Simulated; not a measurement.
**C2H9AlS: a spread of methods and bases**

Aim: run C2H9AlS under a spread of inputs, and see what each costs and gives.

The runs use an electronic-structure code, Gaussian basis; the settings change from run to run.

## 1. The molecule

An earlier PBE0-D4 in a triple-zeta def2 set relaxation fixed the geometry.

SMILES `C[S+](C)[AlH3-]`, 13 atoms, charge 0, spin multiplicity 1.

Atoms are counted from 1 here; the program's logs count them from 0.

Bond lengths: C1–S2 1.795 Å, C1–H5 1.091 Å, C1–H6 1.090 Å, C1–H7 1.090 Å, S2–C3 1.796 Å, S2–Al4 2.440 Å, C3–H8 1.091 Å, C3–H9 1.090 Å, C3–H10 1.090 Å, Al4–H11 1.599 Å, Al4–H12 1.608 Å, Al4–H13 1.599 Å. Angles: S2–C1–H5 109.9°, S2–C1–H6 109.8°, S2–C1–H7 106.9°, H5–C1–H6 111.1°, H5–C1–H7 109.5°, H6–C1–H7 109.6°, C1–S2–C3 100.8°, C1–S2–Al4 100.1°, C3–S2–Al4 100.0°, S2–C3–H8 109.9°, S2–C3–H9 106.9°, S2–C3–H10 109.8°, H8–C3–H9 109.4°, H8–C3–H10 111.1°, H9–C3–H10 109.6°, S2–Al4–H11 99.2°, S2–Al4–H12 95.9°, S2–Al4–H13 99.2° and more.

## 2. B3LYP/6-31G*

Set apart from the defaults: atoms shaken by 0.03 Å, D3(BJ) with three-body dispersion.

File in.yaml:

```yaml
crystal:
  periodic: [false, false, false]
  atoms:
    - {symbol: C, position_ang: [-0.642111, 1.547919, -0.506823]}
    - {symbol: S, position_ang: [0.649516, 0.173269, -0.690243]}
    - {symbol: C, position_ang: [1.323034, 0.209552, 0.988385]}
    - {symbol: Al, position_ang: [-0.735024, -1.775392, -0.554249]}
    - {symbol: H, position_ang: [-1.345293, 1.144027, 0.335131]}
    - {symbol: H, position_ang: [-0.221463, 2.444975, -0.274594]}
    - {symbol: H, position_ang: [-1.134777, 1.556728, -1.427198]}
    - {symbol: H, position_ang: [0.610794, 0.012837, 1.673659]}
    - {symbol: H, position_ang: [2.114378, -0.588106, 0.974713]}
    - {symbol: H, position_ang: [1.852844, 1.158177, 1.208317]}
    - {symbol: H, position_ang: [0.429320, -2.939411, -0.478923]}
    - {symbol: H, position_ang: [-1.483801, -1.420210, 0.752613]}
    - {symbol: H, position_ang: [-1.511603, -1.660847, -1.923169]}
basis:
  gaussian: {orbitals: "6-31G*"}
hamiltonian: {xc: {name: B3LYP}, dispersion: d3bjatm}
output: {forces: true}
```

Launch:

```bash
> dft run in.yaml --threads 4 --pin off --events-out ev --progress --plain --max-ram 10444MiB
```

The log of the run, shortened:

```text
Functional definition: B3LYP
  name "B3LYP"
  cite "Stephens, Devlin, Chabalowski & Frisch, J. Phys. Chem. 98, 11623 (1994) doi:10.1021/j100096a001"
  cite "Becke, Phys. Rev. A 38, 3098 (1988) doi:10.1103/PhysRevA.38.3098"
  cite "Lee, Yang & Parr, Phys. Rev. B 37, 785 (1988) doi:10.1103/PhysRevB.37.785"
  cite "Vosko, Wilk & Nusair, Can. J. Phys. 58, 1200 (1980) doi:10.1139/p80-159"
[...]
908 factors; integrals over basis functions are off by at most 9.3e-4 eV
[...]
mean field -19652.80801920 eV, -722.2273735538 hartree, gradient 6.6e-6 eV, S^2 0.000000; 0 other end points of the search recorded, 0 dependent functions left out
[...]
reference -19652.80829826 eV, -722.2273838092 hartree; 25, 25 occupied and 61, 61 virtual orbitals, 908 factors
Total energy: -19653.33784123 eV, -722.2468441543 hartree
Atom 0 at    -0.642111     1.547919    -0.506823 Å, force    -1.220884    -4.671288     2.123142 eV/Å
Atom 1 at     0.649516     0.173269    -0.690243 Å, force    -0.306840     1.440537    -0.081555 eV/Å
Atom 2 at     1.323034     0.209552     0.988385 Å, force     4.055811     0.239700    -2.239314 eV/Å
Atom 3 at    -0.735024    -1.775392    -0.554249 Å, force     0.612567    -1.038873    -0.484382 eV/Å
Atom 4 at    -1.345293     1.144027     0.335131 Å, force     1.054989     1.035354    -1.525748 eV/Å
Atom 5 at    -0.221463     2.444975    -0.274594 Å, force     1.456785     2.616944     0.723522 eV/Å
Atom 6 at    -1.134777     1.556728    -1.427198 Å, force    -1.038588     0.173198    -1.517156 eV/Å
Atom 7 at     0.610794     0.012837     1.673659 Å, force    -2.574029    -0.779032     2.476770 eV/Å
Atom 8 at     2.114378    -0.588106     0.974713 Å, force    -0.753840     0.531471     0.282776 eV/Å
Atom 9 at     1.852844     1.158177     1.208317 Å, force    -0.412515    -0.286630    -0.246611 eV/Å
Atom 10 at     0.429320    -2.939411    -0.478923 Å, force    -0.320891     0.422560     0.036112 eV/Å
Atom 11 at    -1.483801    -1.420210     0.752613 Å, force    -0.379303     0.220266     0.694463 eV/Å
Atom 12 at    -1.511603    -1.660847    -1.923169 Å, force    -0.173261     0.095794    -0.242018 eV/Å
Dipole moment:     0.332801     0.980338     0.333203 e Å
```

Wall time 1.6 s (4 threads of Intel Xeon Platinum 8175M at 2.50GHz, shared host).

Largest force 5.274 eV/Å, dipole 5.22 D.

## 3. CAM-B3LYP/ANO-RCC-VTZP

Options: density fitting with def2-universal-jkfit, D4 dispersion, relativity set to scalar.

File in.yaml:

```yaml
crystal:
  periodic: [false, false, false]
  atoms:
    - {symbol: C, position_ang: [-0.617171, 1.481461, -0.487779]}
    - {symbol: S, position_ang: [0.651144, 0.225947, -0.684784]}
    - {symbol: C, position_ang: [1.362910, 0.207000, 0.963574]}
    - {symbol: Al, position_ang: [-0.721887, -1.788441, -0.578832]}
    - {symbol: H, position_ang: [-1.290423, 1.205581, 0.324511]}
    - {symbol: H, position_ang: [-0.152806, 2.449488, -0.299914]}
    - {symbol: H, position_ang: [-1.173796, 1.518879, -1.423800]}
    - {symbol: H, position_ang: [0.586980, -0.001669, 1.700859]}
    - {symbol: H, position_ang: [2.103040, -0.592593, 0.979590]}
    - {symbol: H, position_ang: [1.850359, 1.160454, 1.166706]}
    - {symbol: H, position_ang: [0.438137, -2.885590, -0.493580]}
    - {symbol: H, position_ang: [-1.474804, -1.403332, 0.788726]}
    - {symbol: H, position_ang: [-1.541385, -1.611985, -1.940379]}
basis:
  gaussian: {orbitals: ANO-RCC-VTZP, fitting: {mean_field: def2-universal-jkfit}}
hamiltonian: {xc: {name: CAM-B3LYP}, dispersion: d4, pseudopotentials: {relativity: scalar}}
output: {forces: true}
```

Launched as before.

The log of the run, shortened:

```text
Functional definition: CAM-B3LYP
  name "CAM-B3LYP"
  cite "Yanai, Tew & Handy, Chem. Phys. Lett. 393, 51 (2004) doi:10.1016/j.cplett.2004.06.011"
  cite "Iikura, Tsuneda, Yanai & Hirao, J. Chem. Phys. 115, 3540 (2001) doi:10.1063/1.1383587"
  cite "Becke, Phys. Rev. A 38, 3098 (1988) doi:10.1103/PhysRevA.38.3098"
  cite "Lee, Yang & Parr, Phys. Rev. B 37, 785 (1988) doi:10.1103/PhysRevB.37.785"
  cite "Vosko, Wilk & Nusair, Can. J. Phys. 58, 1200 (1980) doi:10.1139/p80-159"
[...]
  # Exact exchange under (alpha + beta erf(omega r))/r, Becke's under what is left of 1/r.
[...]
568 factors; integrals over basis functions are off by at most 9.9e-1 eV
568 factors; integrals over basis functions are off by at most 2.8e-4 eV
[...]
mean field -19696.46039559 eV, -723.8315687977 hartree, gradient 3.3e-5 eV, S^2 0.000000; 0 other end points of the search recorded, 0 dependent functions left out
[...]
Atom 3 at    -0.721887    -1.788441    -0.578832 Å, force    -0.061362    -0.092629    -0.000945 eV/Å
Atom 4 at    -1.290423     1.205581     0.324511 Å, force     0.076242     0.048702    -0.090765 eV/Å
Atom 5 at    -0.152806     2.449488    -0.299914 Å, force    -0.067459    -0.108685    -0.016352 eV/Å
Atom 6 at    -1.173796     1.518879    -1.423800 Å, force     0.052676     0.011659     0.110409 eV/Å
Atom 7 at     0.586980    -0.001669     1.700859 Å, force     0.099167     0.035292    -0.073858 eV/Å
Atom 8 at     2.103040    -0.592593     0.979590 Å, force    -0.075569     0.096051     0.015584 eV/Å
Atom 9 at     1.850359     1.160454     1.166706 Å, force    -0.057836    -0.114468    -0.008714 eV/Å
Atom 10 at     0.438137    -2.885590    -0.493580 Å, force    -0.123032     0.108114    -0.007037 eV/Å
Atom 11 at    -1.474804    -1.403332     0.788726 Å, force     0.076911    -0.047528    -0.144896 eV/Å
Atom 12 at    -1.541385    -1.611985    -1.940379 Å, force     0.080276    -0.023185     0.139869 eV/Å
Dipole moment:     0.345935     0.874533     0.295958 e Å
```

Wall time 7.5 s (4 threads of Intel Xeon Platinum 8175M at 2.50GHz, shared host); peak memory 0.85 GiB.

Largest force 0.199 eV/Å, dipole 4.74 D.

## 4. B97M-V/aug-pcseg-2

Options: multiplicity 3, restricted open-shell orbitals.

in.yaml: that of step 3 with these lines changed.

```diff
@@ -17,4 +17,4 @@
 basis:
-  gaussian: {orbitals: ANO-RCC-VTZP, fitting: {mean_field: def2-universal-jkfit}}
-hamiltonian: {xc: {name: CAM-B3LYP}, dispersion: d4, pseudopotentials: {relativity: scalar}}
-output: {forces: true}
+  gaussian: {orbitals: aug-pcseg-2}
+magnetization: {spin_polarized: false, initial_magnetization: 2}
+hamiltonian: {xc: {name: B97M-V}}
```

The command is unchanged.

The log of the run, shortened:

```text
Functional definition: B97M-V
  name "B97M-V"
  cite "Mardirossian & Head-Gordon, J. Chem. Phys. 142, 074111 (2015) doi:10.1063/1.4907719"
  cite "Becke, J. Chem. Phys. 107, 8554 (1997) doi:10.1063/1.475007"
  cite "Vydrov & Van Voorhis, J. Chem. Phys. 133, 244103 (2010) doi:10.1063/1.3521275"
  # Of w^i u^j: cxij and so on, Table III.
[...]
  gx(w, u) = cx00 + cx01*u + cx02*u^2 + (cx10 + cx11*u)*w
  gss(w, u) = css00 + css02*u^2 + css10*w + (css32*w^3 + css42*w^4)*u^2
  gos(w, u) = cos00 + cos01*u + cos03*u^3 + cos10*w + cos32*w^3*u^2
[...]
      + integral(e_c_pw_mod_opposite_spin*gos(b97_w_opposite, b97_u_opposite)) + vv10(b, c)
1603 factors; their error is unknown
[...]
mean field -19644.62633611 eV, -721.9267022459 hartree, gradient 9.5e-6 eV, S^2 2.000000; 12 other end points of the search recorded, 0 dependent functions left out
reference -19644.62646190 eV, -721.9267068689 hartree; 26, 24 occupied and 373, 375 virtual orbitals, 1603 factors
Total energy: -19644.62646190 eV, -721.9267068689 hartree
```

It took 5.7 min on 4 threads of Intel Xeon Platinum 8175M at 2.50GHz, shared host; peak memory 3 GiB.

## 5. revPBE/def2-SVP

in.yaml: that of step 4 with these lines changed.

```diff
@@ -17,4 +17,3 @@
 basis:
-  gaussian: {orbitals: aug-pcseg-2}
-magnetization: {spin_polarized: false, initial_magnetization: 2}
-hamiltonian: {xc: {name: B97M-V}}
+  gaussian: {orbitals: def2-SVP}
+hamiltonian: {xc: {name: revPBE}}
```

Same command.

The log of the run:

```text
Functional definition: revPBE
  name "revPBE"
  cite "Zhang & Yang, Phys. Rev. Lett. 80, 890 (1998) doi:10.1103/PhysRevLett.80.890"
  cite "Perdew, Burke & Ernzerhof, Phys. Rev. Lett. 77, 3865 (1996) doi:10.1103/PhysRevLett.77.3865"
  parameter kappa = 1.245
  parameter beta = 0.06672455060314922
  exchange = pbe_x(kappa = kappa, mu = beta*pi^2/3)
  correlation = pbe_c(beta = beta)
1236 factors; their error is unknown
mean field evaluation 1: about -19632.6409 eV, gradient 5.9e1 eV
mean field evaluation 2: about -19623.0072 eV, gradient 8.2e1 eV
mean field evaluation 4: about -19641.6433 eV, gradient 2.1e0 eV
mean field evaluation 8: about -19641.6061 eV, gradient 5.3e-2 eV
mean field evaluation 16: about -19641.6061 eV, gradient 5.5e-5 eV
mean field -19641.60612295 eV, -721.8157114596 hartree, gradient 5.5e-5 eV, S^2 0.000000; 0 other end points of the search recorded, 0 dependent functions left out
reference -19641.60617794 eV, -721.8157134804 hartree; 25, 25 occupied and 84, 84 virtual orbitals, 1236 factors
Total energy: -19641.60617794 eV, -721.8157134804 hartree
```

Wall time 0.9 s (4 threads of Intel Xeon Platinum 8175M at 2.50GHz, shared host).

## 6. r2SCAN/def2-TZVPD

Set apart from the defaults: density fitting with def2-universal-jkfit.

in.yaml: that of step 5 with these lines changed.

```diff
@@ -17,3 +17,4 @@
 basis:
-  gaussian: {orbitals: def2-SVP}
-hamiltonian: {xc: {name: revPBE}}
+  gaussian: {orbitals: def2-TZVPD, fitting: {mean_field: def2-universal-jkfit}}
+hamiltonian: {xc: {name: r2SCAN}}
+output: {forces: true}
```

Launched as before.

The log of the run, shortened:

```text
Functional definition: r2SCAN
  name "r2SCAN"
  cite "Furness, Kaplan, Ning, Perdew & Sun, J. Phys. Chem. Lett. 11, 8208 (2020) doi:10.1021/acs.jpclett.0c02405"
  cite "Furness, Kaplan, Ning, Perdew & Sun, J. Phys. Chem. Lett. 11, 9248 (2020) doi:10.1021/acs.jpclett.0c03077"
  parent r2scan
[...]
568 factors; integrals over basis functions are off by at most 7.1e-1 eV
[...]
mean field -19651.51244494 eV, -722.1797620779 hartree, gradient 6.0e-5 eV, S^2 0.000000; 0 other end points of the search recorded, 0 dependent functions left out
[...]
reference -19651.51246485 eV, -722.1797628098 hartree; 25, 25 occupied and 219, 219 virtual orbitals, 568 factors
Total energy: -19651.51246485 eV, -722.1797628098 hartree
Atom 0 at    -0.617171     1.481461    -0.487779 Å, force    -0.126298     0.127011     0.010263 eV/Å
[...]
Atom 3 at    -0.721887    -1.788441    -0.578832 Å, force     0.012751     0.021247    -0.001792 eV/Å
Atom 4 at    -1.290423     1.205581     0.324511 Å, force    -0.003118    -0.003131     0.010698 eV/Å
Atom 5 at    -0.152806     2.449488    -0.299914 Å, force     0.005434     0.006561     0.001214 eV/Å
Atom 6 at    -1.173796     1.518879    -1.423800 Å, force     0.000550     0.001511     0.000591 eV/Å
Atom 7 at     0.586980    -0.001669     1.700859 Å, force    -0.009356     0.002337     0.006248 eV/Å
Atom 8 at     2.103040    -0.592593     0.979590 Å, force     0.001298     0.002518     0.000522 eV/Å
Atom 9 at     1.850359     1.160454     1.166706 Å, force     0.003402     0.008349     0.000090 eV/Å
Atom 10 at     0.438137    -2.885590    -0.493580 Å, force    -0.009710    -0.000170     0.000973 eV/Å
Atom 11 at    -1.474804    -1.403332     0.788726 Å, force     0.001317    -0.012317    -0.010722 eV/Å
Atom 12 at    -1.541385    -1.611985    -1.940379 Å, force    -0.000300    -0.006686     0.006211 eV/Å
Dipole moment:     0.346140     0.882624     0.302766 e Å
```

It took 3.8 s on 4 threads of Intel Xeon Platinum 8175M at 2.50GHz, shared host; peak memory 0.37 GiB.

Largest force 0.235 eV/Å, dipole 4.78 D.

## 7. wB97M-V/aug-cc-pVDZ

This run has relativity set to scalar, high accuracy.

in.yaml: that of step 6 with these lines changed.

```diff
@@ -17,4 +17,4 @@
 basis:
-  gaussian: {orbitals: def2-TZVPD, fitting: {mean_field: def2-universal-jkfit}}
-hamiltonian: {xc: {name: r2SCAN}}
-output: {forces: true}
+  gaussian: {orbitals: aug-cc-pVDZ}
+hamiltonian: {xc: {name: wB97M-V}, pseudopotentials: {relativity: scalar}}
+accuracy: high
```

The command is unchanged.

The log of the run, shortened:

```text
Functional definition: wB97M-V
  name "wB97M-V"
  cite "Mardirossian & Head-Gordon, J. Chem. Phys. 144, 214110 (2016) doi:10.1063/1.4952647"
  cite "Becke, J. Chem. Phys. 107, 8554 (1997) doi:10.1063/1.475007"
  cite "Vydrov & Van Voorhis, J. Chem. Phys. 133, 244103 (2010) doi:10.1063/1.3521275"
  # Of w^i u^j: cxij and so on, Table III.
[...]
  gx(w, u) = 1 - cx + cx01*u + cx10*w
  gss(w, u) = css00 + css04*u^4 + css10*w + css20*w^2 + css43*w^4*u^3
  gos(w, u) = cos00 + cos10*w + (cos20 + cos21*u)*w^2 + (cos60 + cos61*u)*w^6
[...]
      + integral(e_c_pw_mod_opposite_spin*gos(b97_w_opposite, b97_u_opposite)) + vv10(b, c)
3679 factors; integrals over basis functions are off by at most 4.0e-9 eV
800 factors; integrals over basis functions are off by at most 2.2e-9 eV
[...]
mean field -19687.81420715 eV, -723.5138272330 hartree, gradient 7.0e-8 eV, S^2 0.000000; 0 other end points of the search recorded, 0 dependent functions left out
reference -19687.81422885 eV, -723.5138280306 hartree; 25, 25 occupied and 156, 156 virtual orbitals, 3679 factors
Total energy: -19687.81422885 eV, -723.5138280306 hartree
Relativity: scalar
```

Wall time 45 s (4 threads of Intel Xeon Platinum 8175M at 2.50GHz, shared host); peak memory 1.8 GiB.

## 8. HF/def2-TZVP

in.yaml: that of step 7 with these lines changed.

```diff
@@ -17,4 +17,4 @@
 basis:
-  gaussian: {orbitals: aug-cc-pVDZ}
-hamiltonian: {xc: {name: wB97M-V}, pseudopotentials: {relativity: scalar}}
-accuracy: high
+  gaussian: {orbitals: def2-TZVP}
+hamiltonian: {xc: {name: HF}}
+output: {forces: true}
```

The command is unchanged.

The log of the run, shortened:

```text
Functional definition: HF
  name "HF"
  cite "Fock, Z. Phys. 61, 126 (1930) doi:10.1007/BF01340294"
  parent pbe
[...]
1501 factors; their error is unknown
[...]
mean field -19604.79257140 eV, -720.4628383933 hartree, gradient 9.7e-6 eV, S^2 0.000000; 0 other end points of the search recorded, 0 dependent functions left out
[...]
reference -19604.79257140 eV, -720.4628383933 hartree; 25, 25 occupied and 165, 165 virtual orbitals, 1501 factors
Total energy: -19604.79257140 eV, -720.4628383933 hartree
Atom 0 at    -0.617171     1.481461    -0.487779 Å, force    -0.325258     0.308431    -0.058710 eV/Å
Atom 1 at     0.651144     0.225947    -0.684784 Å, force     0.098497     0.155216     0.004956 eV/Å
Atom 2 at     1.362910     0.207000     0.963574 Å, force     0.253319    -0.068239     0.365064 eV/Å
Atom 3 at    -0.721887    -1.788441    -0.578832 Å, force    -0.103069    -0.205202    -0.043221 eV/Å
Atom 4 at    -1.290423     1.205581     0.324511 Å, force     0.233521     0.149810    -0.270501 eV/Å
Atom 5 at    -0.152806     2.449488    -0.299914 Å, force    -0.165213    -0.293882    -0.047580 eV/Å
Atom 6 at    -1.173796     1.518879    -1.423800 Å, force     0.151228     0.033615     0.294030 eV/Å
Atom 7 at     0.586980    -0.001669     1.700859 Å, force     0.297232     0.110286    -0.223763 eV/Å
Atom 8 at     2.103040    -0.592593     0.979590 Å, force    -0.200972     0.262924     0.034593 eV/Å
Atom 9 at     1.850359     1.160454     1.166706 Å, force    -0.154424    -0.300508    -0.038698 eV/Å
Atom 10 at     0.438137    -2.885590    -0.493580 Å, force    -0.097621     0.008820     0.001366 eV/Å
Atom 11 at    -1.474804    -1.403332     0.788726 Å, force     0.005010    -0.101745    -0.094032 eV/Å
Atom 12 at    -1.541385    -1.611985    -1.940379 Å, force     0.007749    -0.059527     0.076496 eV/Å
Dipole moment:     0.364730     0.919812     0.310126 e Å
```

Wall time 1.9 s (4 threads of Intel Xeon Platinum 8175M at 2.50GHz, shared host); peak memory 0.51 GiB.

Largest force 0.452 eV/Å, dipole 4.98 D.

## 9. rPW86-PBE/STO-3G

Options: a point charge of -1.00 e beside it, D4 dispersion.

in.yaml: that of step 8 with these lines changed.

```diff
@@ -17,4 +17,4 @@
 basis:
-  gaussian: {orbitals: def2-TZVP}
-hamiltonian: {xc: {name: HF}}
+  gaussian: {orbitals: STO-3G, point_charges: [{charge: -1.00, position_ang: [6.823, 0.503, -0.939]}]}
+hamiltonian: {xc: {name: rPW86-PBE}, dispersion: d4}
 output: {forces: true}
```

The command is unchanged.

The log of the run, shortened:

```text
Functional definition: rPW86-PBE
  name "rPW86-PBE"
  cite "Murray, Lee & Langreth, J. Chem. Theory Comput. 5, 2754 (2009) doi:10.1021/ct900365q"
  cite "Perdew, Burke & Ernzerhof, Phys. Rev. Lett. 77, 3865 (1996) doi:10.1103/PhysRevLett.77.3865"
  parent pbe
[...]
456 factors; integrals over basis functions are off by at most 4.5e-5 eV
[...]
mean field -19448.99495232 eV, -714.7373814956 hartree, gradient 9.6e-6 eV, S^2 0.000000; 0 other end points of the search recorded, 0 dependent functions left out
[...]
reference -19448.99503566 eV, -714.7373845583 hartree; 25, 25 occupied and 12, 12 virtual orbitals, 456 factors
Total energy: -19449.31894058 eV, -714.7492878444 hartree
Atom 0 at    -0.617171     1.481461    -0.487779 Å, force    -0.182899     0.228862     0.180877 eV/Å
Atom 1 at     0.651144     0.225947    -0.684784 Å, force     0.294790    -1.636031    -1.764676 eV/Å
[...]
Atom 3 at    -0.721887    -1.788441    -0.578832 Å, force     0.024010    -0.009672     0.132730 eV/Å
Atom 4 at    -1.290423     1.205581     0.324511 Å, force    -0.516287     0.037537     0.513036 eV/Å
Atom 5 at    -0.152806     2.449488    -0.299914 Å, force     0.105895     0.646959     0.178383 eV/Å
Atom 6 at    -1.173796     1.518879    -1.423800 Å, force    -0.384184     0.109943    -0.490184 eV/Å
Atom 7 at     0.586980    -0.001669     1.700859 Å, force    -0.380681    -0.078417     0.612184 eV/Å
Atom 8 at     2.103040    -0.592593     0.979590 Å, force     0.500663    -0.405255     0.083368 eV/Å
Atom 9 at     1.850359     1.160454     1.166706 Å, force     0.333444     0.503436     0.282980 eV/Å
Atom 10 at     0.438137    -2.885590    -0.493580 Å, force    -1.134467     0.998897    -0.094774 eV/Å
Atom 11 at    -1.474804    -1.403332     0.788726 Å, force     0.648579    -0.365836    -1.277791 eV/Å
Atom 12 at    -1.541385    -1.611985    -1.940379 Å, force     0.721258    -0.166724     1.244331 eV/Å
Dipole moment:     0.460517     0.807001     0.207671 e Å
```

It took 1.6 s on 4 threads of Intel Xeon Platinum 8175M at 2.50GHz, shared host.

Largest force 2.424 eV/Å, dipole 4.57 D.

## 10. All runs side by side

```
                 level  charge  multiplicity               geometry  functions  energy (eV)     time
          B3LYP/6-31G*       0             1                 shaken         86   -19653.338    1.6 s
CAM-B3LYP/ANO-RCC-VTZP       0             1                relaxed        254   -19696.706    7.5 s
    B97M-V/aug-pcseg-2       0             3                relaxed        399   -19644.626  5.7 min
       revPBE/def2-SVP       0             1                relaxed        109   -19641.606    0.9 s
     r2SCAN/def2-TZVPD       0             1                relaxed        244   -19651.512    3.8 s
   wB97M-V/aug-cc-pVDZ       0             1                relaxed        181   -19687.814     45 s
          HF/def2-TZVP       0             1                relaxed        190   -19604.793    1.9 s
      rPW86-PBE/STO-3G       0             1  relaxed, point charge         37   -19449.319    1.6 s
```

## 11. Outcome

```
                                         quantity                        value
                                             runs                            8
                                         quickest       revPBE/def2-SVP, 0.9 s
                                          slowest  B97M-V/aug-pcseg-2, 5.7 min
spread of total energies, same state and geometry                      91.9 eV
                  dipole, same state and geometry               4.74 to 4.98 D
```

What this shows: Run time spans a factor of 383, from revPBE/def2-SVP to B97M-V/aug-pcseg-2. The jobs differ in tasks and options as well as level. The totals spread over 92 eV; they can't be compared across methods or bases. Some of these runs are scalar-relativistic and others not, which shifts the totals of all-electron atoms past neon by several eV an atom and more; core potentials, where a basis has them, take the core out of the total altogether. At the PBE0-D4/def2-TZVP geometry and in the same state, the sound runs without point charges leave forces up to 0.45 eV/Å (HF/def2-TZVP), against 5.3 eV/Å where the atoms were moved. At that geometry and state the dipole changes by 5 % between the lowest and highest value.
